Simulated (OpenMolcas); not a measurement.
# Au⁵⁺ among point charges: CASSCF and CASPT2 levels and susceptibility, part 2 of 2

Aim: the splitting of the states of Au⁵⁺ in the field of 6 point charges, its lowest levels with spin-orbit coupling and its magnetic susceptibility.

OpenMolcas 26.06; ANO-RCC-VDZP, DKH2, active space 6 electrons in 5 orbitals (5d), orbitals: per spin and parity. Surroundings: 6 point charges of -1.7 e arranged as an octahedron (Oh), 2.05 Å from the ion. Earlier steps stand in the parts before.

### Step 7. CASPT2: IPEA 0.25, imaginary shift 0.1 (closed shells correlated: 5s 5p)

a.inp reads:

```
>>> COPY JOB001 $Project.JobIph
&CASPT2
Multistate=5 1 2 3 4 5
NoMult
Frozen=14 16
IPEA=0.25
Imaginary=0.1
MaxIter=60
WThr=0.0 0.3 0.05
PrWF=0.5
NoMix
>>> COPY JOB002 $Project.JobIph
&CASPT2
Multistate=45 1 2 3 4 5 6 7 8 9 10 11 12 13 14 15 16 17 18 19 20 21 22
23 24 25 26 27 28 29 30 31 32 33 34 35 36 37 38 39 40 41 42 43 44 45
NoMult
Frozen=14 16
IPEA=0.25
Imaginary=0.1
MaxIter=60
WThr=0.0 0.3 0.05
PrWF=0.5
NoMix
>>> COPY JOB003 $Project.JobIph
&CASPT2
Multistate=50 1 2 3 4 5 6 7 8 9 10 11 12 13 14 15 16 17 18 19 20 21 22
23 24 25 26 27 28 29 30 31 32 33 34 35 36 37 38 39 40 41 42 43 44 45 46
47 48 49 50
NoMult
Frozen=14 16
IPEA=0.25
Imaginary=0.1
MaxIter=60
WThr=0.0 0.3 0.05
PrWF=0.5
NoMix
```

Standard output:

```text
Orbital specifications:
      -----------------------

      Symmetry species                           1   2
                                                ag  au
      Frozen orbitals                           14  16
      Inactive orbitals                          1   3
      Active orbitals                            5   0
      Secondary orbitals                         7  13
      Deleted orbitals                           0   0
      Number of basis functions                 27  32
Type of calculation                        SS-CASPT2
      Fock operator                              state-specific
      IPEA shift                                 0.25
      Real shift                                 0.00
      Imaginary shift                            0.10
      The input orbitals will be transformed to quasi-canonical
Reference energy:      -19000.8351808280
      E2 (Non-variational):      -0.1740315545
      Shift correction:          -0.0000736903
      E2 (Variational):          -0.1741052448
      Total energy:          -19001.0092860728
      Residual norm:              0.0000006249
      Reference weight:           0.96717
      Contributions to the CASPT2 correlation energy
      Active & Virtual Only:         -0.0581102707
      One Inactive Excited:          -0.0833430772
      Two Inactive Excited:          -0.0325782067
Reference energy:      -19000.8351808280
      E2 (Non-variational):      -0.1740113690
      Shift correction:          -0.0000733933
      E2 (Variational):          -0.1740847622
      Total energy:          -19001.0092655902
      Residual norm:              0.0000006248
      Reference weight:           0.96719
      Contributions to the CASPT2 correlation energy
      Active & Virtual Only:         -0.0580908745
      One Inactive Excited:          -0.0833422877
      Two Inactive Excited:          -0.0325782068
::    CASPT2 Root  1     Total energy: -19001.00928607
::    CASPT2 Root  2     Total energy: -19001.00926559
::    CASPT2 Root  3     Total energy: -19001.00927150
::    CASPT2 Root  4     Total energy: -19000.98422541
::    CASPT2 Root  5     Total energy: -19000.98416508
Orbital specifications:
      -----------------------

      Symmetry species                           1   2
                                                ag  au
      Frozen orbitals                           14  16
      Inactive orbitals                          1   3
      Active orbitals                            5   0
      Secondary orbitals                         7  13
      Deleted orbitals                           0   0
      Number of basis functions                 27  32
Type of calculation                        SS-CASPT2
      Fock operator                              state-specific
      IPEA shift                                 0.25
      Real shift                                 0.00
      Imaginary shift                            0.10
      The input orbitals will be transformed to quasi-canonical
Reference energy:      -19000.7535653730
      E2 (Non-variational):      -0.1773186732
      Shift correction:          -0.0000697586
      E2 (Variational):          -0.1773884318
      Total energy:          -19000.9309538047
      Residual norm:              0.0000001971
      Reference weight:           0.96722
      Contributions to the CASPT2 correlation energy
      Active & Virtual Only:         -0.0587067676
      One Inactive Excited:          -0.0858558570
      Two Inactive Excited:          -0.0327560486
Reference energy:      -19000.7535653730
      E2 (Non-variational):      -0.1773527914
      Shift correction:          -0.0000698119
      E2 (Variational):          -0.1774226033
      Total energy:          -19000.9309879762
      Residual norm:              0.0000001975
      Reference weight:           0.96720
      Contributions to the CASPT2 correlation energy
      Active & Virtual Only:         -0.0587202085
      One Inactive Excited:          -0.0858755740
      Two Inactive Excited:          -0.0327570089
::    CASPT2 Root  1     Total energy: -19000.93095380
::    CASPT2 Root  2     Total energy: -19000.93098798
::    CASPT2 Root  3     Total energy: -19000.93095157
::    CASPT2 Root  4     Total energy: -19000.92131098
::    CASPT2 Root  5     Total energy: -19000.92132596
::    CASPT2 Root  6     Total energy: -19000.92197935
::    CASPT2 Root  7     Total energy: -19000.91436020
::    CASPT2 Root  8     Total energy: -19000.91433269
::    CASPT2 Root  9     Total energy: -19000.91371615
::    CASPT2 Root 10     Total energy: -19000.90447905
::    CASPT2 Root 11     Total energy: -19000.90421035
::    CASPT2 Root 12     Total energy: -19000.90492946
::    CASPT2 Root 13     Total energy: -19000.90492799
::    CASPT2 Root 14     Total energy: -19000.90491507
::    CASPT2 Root 15     Total energy: -19000.90512134
::    CASPT2 Root 16     Total energy: -19000.90537755
::    CASPT2 Root 17     Total energy: -19000.90539488
::    CASPT2 Root 18     Total energy: -19000.89163156
::    CASPT2 Root 19     Total energy: -19000.89173076
::    CASPT2 Root 20     Total energy: -19000.89168926
::    CASPT2 Root 21     Total energy: -19000.89164104
::    CASPT2 Root 22     Total energy: -19000.88730110
::    CASPT2 Root 23     Total energy: -19000.88728843
::    CASPT2 Root 24     Total energy: -19000.88728573
::    CASPT2 Root 25     Total energy: -19000.88352246
::    CASPT2 Root 26     Total energy: -19000.88358128
::    CASPT2 Root 27     Total energy: -19000.87469592
::    CASPT2 Root 28     Total energy: -19000.86666863
::    CASPT2 Root 29     Total energy: -19000.86666844
::    CASPT2 Root 30     Total energy: -19000.86666835
Orbital specifications:
      -----------------------

      Symmetry species                           1   2
                                                ag  au
      Frozen orbitals                           14  16
      Inactive orbitals                          1   3
      Active orbitals                            5   0
      Secondary orbitals                         7  13
      Deleted orbitals                           0   0
      Number of basis functions                 27  32
Type of calculation                        SS-CASPT2
      Fock operator                              state-specific
      IPEA shift                                 0.25
      Real shift                                 0.00
      Imaginary shift                            0.10
      The input orbitals will be transformed to quasi-canonical
Reference energy:      -19000.7259970359
      E2 (Non-variational):      -0.1771106229
      Shift correction:          -0.0000689918
      E2 (Variational):          -0.1771796148
      Total energy:          -19000.9031766507
      Residual norm:              0.0000000919
      Reference weight:           0.96756
      Contributions to the CASPT2 correlation energy
      Active & Virtual Only:         -0.0591404539
      One Inactive Excited:          -0.0849689009
      Two Inactive Excited:          -0.0330012681
Reference energy:      -19000.7098025855
      E2 (Non-variational):      -0.1790827653
      Shift correction:          -0.0000729075
      E2 (Variational):          -0.1791556728
      Total energy:          -19000.8889582583
      Residual norm:              0.0000001457
      Reference weight:           0.96648
      Contributions to the CASPT2 correlation energy
      Active & Virtual Only:         -0.0584480713
      One Inactive Excited:          -0.0898772467
      Two Inactive Excited:          -0.0307574473
::    CASPT2 Root  1     Total energy: -19000.90317665
::    CASPT2 Root  2     Total energy: -19000.88895826
::    CASPT2 Root  3     Total energy: -19000.88897557
::    CASPT2 Root  4     Total energy: -19000.88779410
::    CASPT2 Root  5     Total energy: -19000.87346061
::    CASPT2 Root  6     Total energy: -19000.87345968
::    CASPT2 Root  7     Total energy: -19000.87344201
::    CASPT2 Root  8     Total energy: -19000.86689082
::    CASPT2 Root  9     Total energy: -19000.86686521
::    CASPT2 Root 10     Total energy: -19000.86449664
::    CASPT2 Root 11     Total energy: -19000.85753891
::    CASPT2 Root 12     Total energy: -19000.85753856
::    CASPT2 Root 13     Total energy: -19000.85751992
::    CASPT2 Root 14     Total energy: -19000.85463207
::    CASPT2 Root 15     Total energy: -19000.85733147
::    CASPT2 Root 16     Total energy: -19000.85733904
::    CASPT2 Root 17     Total energy: -19000.85725548
::    CASPT2 Root 18     Total energy: -19000.84328584
::    CASPT2 Root 19     Total energy: -19000.84342437
::    CASPT2 Root 20     Total energy: -19000.84153676
::    CASPT2 Root 21     Total energy: -19000.84157319
::    CASPT2 Root 22     Total energy: -19000.84158095
::    CASPT2 Root 23     Total energy: -19000.84052584
::    CASPT2 Root 24     Total energy: -19000.84052223
::    CASPT2 Root 25     Total energy: -19000.84048927
::    CASPT2 Root 26     Total energy: -19000.82984820
::    CASPT2 Root 27     Total energy: -19000.81831460
::    CASPT2 Root 28     Total energy: -19000.81848113
::    CASPT2 Root 29     Total energy: -19000.81002903
::    CASPT2 Root 30     Total energy: -19000.80313762
```

Time for this run: 5.7 s (1 thread of AMD EPYC 9R45 (Zen 5), shared host).

SS-CASPT2: lowest energy less the reference's lowest, -0.1741 hartree; reference weights 0.959 to 0.968.

States without spin-orbit coupling:

| state | degeneracy | E (cm-1) | free-ion L (%) |
| --- | --- | --- | --- |
| 5T2 | 3 | 0 | D (100) |
| 5E | 2 | 5504 | D (100) |
| 3T1 | 3 | 17187 | H (64) |
| 3T2 | 3 | 19256 | H (77) |
| 3T1 | 3 | 20880 | H (67) |
| 3T1 | 3 | 22820 | P (59) |
| 3T2 | 3 | 22902 | G (74) |
| 3E | 2 | 23029 | H (80) |
| 1A1 | 1 | 23286 | I (49) |
| 3T2 | 3 | 25808 | F (73) |
| 3A2 | 1 | 25818 | F (100) |
| 1T1 | 3 | 26490 | I (68) |
| 3T1 | 3 | 26772 | H (42) |
| 3E | 2 | 27593 | G (77) |
| 3A1 | 1 | 29537 | G (100) |
| 1T2 | 3 | 29809 | I (96) |
| 1E | 2 | 31252 | G (66) |
| 3T1 | 3 | 31298 | G (46) |
| 3T2 | 3 | 31438 | D (91) |
| 1A1 | 1 | 31775 | I (48) |
| 1T2 | 3 | 33304 | I (72) |
| 1T1 | 3 | 33353 | G (67) |
| 1A2 | 1 | 33940 | I (97) |
| 3E | 2 | 34453 | D (95) |

With spin-orbit coupling:

```
E (cm-1)  Degeneracy  Label  2S+1
       0           3     T2     5
      41           2      E     5
     260           1     A1     5
     360           3     T1     5
    6750           3     T2     5
    9440           3     T1     5
    9490           2      E     5
   12360           3     T2     5
   14010           1     A2     5
   15170           1     A1     5
   15450           3     T1     5
   17360           1     A1     3
   19220           3     T1     3
   19550           2      E     3
   22370           3     T2     3
   24910           3     T2     3
   25320           2      E     3
   25600           3     T1     3
   25650           1     A2     3
   25910           3     T2     3
   26120           2      E     3
   26620           3     T1     3
   27150           3     T2     3
   27290           3     T1     3
```

Powder χT (cm³ K/mol): 3.30 at 2 K, 3.41 at 5 K, 3.58 at 10 K, 3.79 at 20 K, 3.88 at 50 K, 4.05 at 100 K, 4.25 at 150 K, 4.42 at 200 K, 4.53 at 250 K, 4.61 at 300 K.

### Step 8. The methods side by side

A. CASSCF
B. SS-CASPT2, IPEA 0.25, imaginary shift 0.1 (closed shells correlated: 5s 5p)

| method | ground state | first state of that spin (cm-1) | first gap with spin-orbit (cm-1) | χT at 300 K |
| --- | --- | --- | --- | --- |
| A | 5T2 | 5E 5263 | 27.8 | 4.74 |
| B | 5T2 | 5E 5504 | 41.1 | 4.61 |

### Step 9. Outcome

This closing draws on all 2 parts.

| quantity | value |
| --- | --- |
| method | SS-CASPT2, IPEA 0.25, imaginary shift 0.1 (closed shells correlated: 5s 5p) |
| spin-free ground state | 5T2, 3-fold in its orbital part |
| first state of the same spin within the active space | 5E at 5500 cm⁻¹ |
| lowest level | 3-fold T2 |
| next level | 41.1 cm⁻¹ |
| χT at 300 K | 4.61 cm³ K/mol |
| effective moment at 300 K | 6.07 μB |

Cost by method:

| method | time of its own steps | time with the reference |
| --- | --- | --- |
| A. CASSCF | 17 s | 17 s |
| B. SS-CASPT2, IPEA 0.25, imaginary shift 0.1, +5s 5p | 5.7 s | 23 s |

Times are of one thread on a shared host.

What this shows: The spin-free ground state (5T2) comes to 100 % from free-ion D terms and keeps the highest spin of the shell. χT at 300 K is 4.61, against 3.01 cm³ K/mol for the spin alone, so orbital moment adds to it. An active space of the d shell alone favours high spin; real ions in strong fields can be low spin. CASPT2 does not keep the components of a term degenerate, and the means are used. The field of point charges can differ much from that of real complexes. With metal d orbitals alone active, the gaps between spin states are rough; where two lie within a few thousand cm-1, their order is open. Point charges carry no covalency, so the field is a model and not that of real ligands.
